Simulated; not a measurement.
Geometry optimisation, DFT PBE-D3(BJ), scalar-relativistic, plane waves, PAW.

Input:

```yaml
crystal:
  lattice:
    - [5.517331, 0.0, 0.0]
    - [-2.758665, 13.274288, 0.0]
    - [0.0, 0.0, 15.325378]
  atoms:
    - { symbol: Mo, position: [0.87679946, 0.75359912, 0.07739949] }
    - { symbol: Mo, position: [0.6303986, 0.26079732, 0.12898745] }
    - { symbol: S, position: [0.15210887, 0.63755116, 0.08954774] }
    - { symbol: S, position: [0.35508926, 0.37684528, 0.1168392] }
    - { symbol: S, position: [0.23904132, 0.14474935, 0.14113569] }
    - { symbol: S, position: [0.26815681, 0.86964709, 0.06525125] }
    - { symbol: Mo, position: [0.3839977, 0.76799554, 0.18057541] }
    - { symbol: Mo, position: [0.13759684, 0.27519373, 0.23216336] }
    - { symbol: S, position: [0.65930704, 0.65194757, 0.19272365] }
    - { symbol: S, position: [0.86228743, 0.39124169, 0.22001512] }
    - { symbol: S, position: [0.74623949, 0.15914576, 0.24431161] }
    - { symbol: S, position: [0.77535498, 0.8840435, 0.16842716] }
    - { symbol: Mo, position: [0.89119587, 0.78239195, 0.28375132] }
    - { symbol: Mo, position: [0.64479501, 0.28959014, 0.33533928] }
    - { symbol: S, position: [0.16650528, 0.66634398, 0.29589957] }
    - { symbol: S, position: [0.36948567, 0.40563811, 0.32319103] }
    - { symbol: S, position: [0.25343773, 0.17354218, 0.34748752] }
    - { symbol: S, position: [0.28255322, 0.89843992, 0.27160307] }
    - { symbol: In, position: [1.06026194, 0.45385741, 0.42905158], spin: 1.0 }
magnetization:
  spin_polarized: true
basis:
  ecutwfc: 420.0
kpoints:
  mp_grid: { grid: [3, 1, 1] }
hamiltonian:
  xc: pbe
  dispersion: d3bj
  pseudopotentials: { kind: paw, paw: { folder: soft_1 } }
scf:
  occupations: { method: gaussian, width: 0.05 }
  lower_state_search: "off"
relax:
  f_tol: 0.03
  max_steps: 60
  adjacent_minimum: "off"
  constraints: [{ sites: [0, 2, 5] }]
output:
  write_density: true
  write_potential: true
  elf: true
  volumetric_format: npy
```

Launched with:

```bash
$ dft run input.yaml --threads 4 --pin off --max-ram 10240MiB --backend cpu --events-out ev --progress --plain --runs-dir out
```

Question: Where does it end, and by what steps?

Answer: The calculation hadn't finished when its time ran out. Limits of this set-up: coarse k mesh, thin slab, slab without dipole correction, a typed lattice constant that wasn't relaxed here. After 20 steps the energy has fallen by 3.321 eV; In19 moved furthest, 3.28 Å. Joined: S3–In19 (5.75 → 2.69 Å), S15–In19 (3.48 → 2.64 Å).

```tsv
step	energy less start (eV)	largest force component (eV/Å)	accepted
0	0.0000	2.457	yes
1	-1.3603	1.046	yes
2	-1.7758	0.463	yes
3	-1.9271	0.421	yes
4	-2.0490	0.313	yes
5	-2.1231	0.238	yes
6	-2.2210	0.233	yes
7	-2.3161	0.230	yes
8	-2.4105	0.219	yes
9	-2.4989	0.181	yes
10	-2.5809	0.256	yes
11	-2.6506	0.271	yes
12	-2.7151	0.320	yes
13	-2.7922	0.148	yes
14	-2.8691	0.235	yes
15	-2.9502	0.150	yes
16	-3.0283	0.276	yes
17	-3.1101	0.194	yes
18	-3.1948	0.204	yes
19	-3.2589	0.212	yes
20	-3.3214	0.163	yes
```

```xyz
19
Lattice="5.5173 0.0000 0.0000 -2.7587 13.2743 0.0000 0.0000 0.0000 15.3254" Properties=species:S:1:pos:R:3
Mo 2.759 10.003 1.186
Mo 2.654 2.341 1.846
S -0.920 8.463 1.372
S 0.928 3.186 0.514
S 0.839 1.179 2.652
S -0.920 11.544 1.000
Mo 0.148 10.248 2.730
Mo -0.147 3.371 2.724
S 1.835 8.573 2.829
S 3.675 4.407 1.363
S 3.676 2.252 4.002
S 1.783 11.915 2.290
Mo 2.843 10.448 3.851
Mo 2.639 4.391 3.594
S -0.875 9.022 4.626
S 0.957 5.607 2.471
S 0.850 3.804 4.914
S -0.948 11.957 4.090
In 4.189 6.735 3.396
```

The run took 17 min on 4 threads of Arm Neoverse V2 (shared host), peak memory 2.1 GiB.
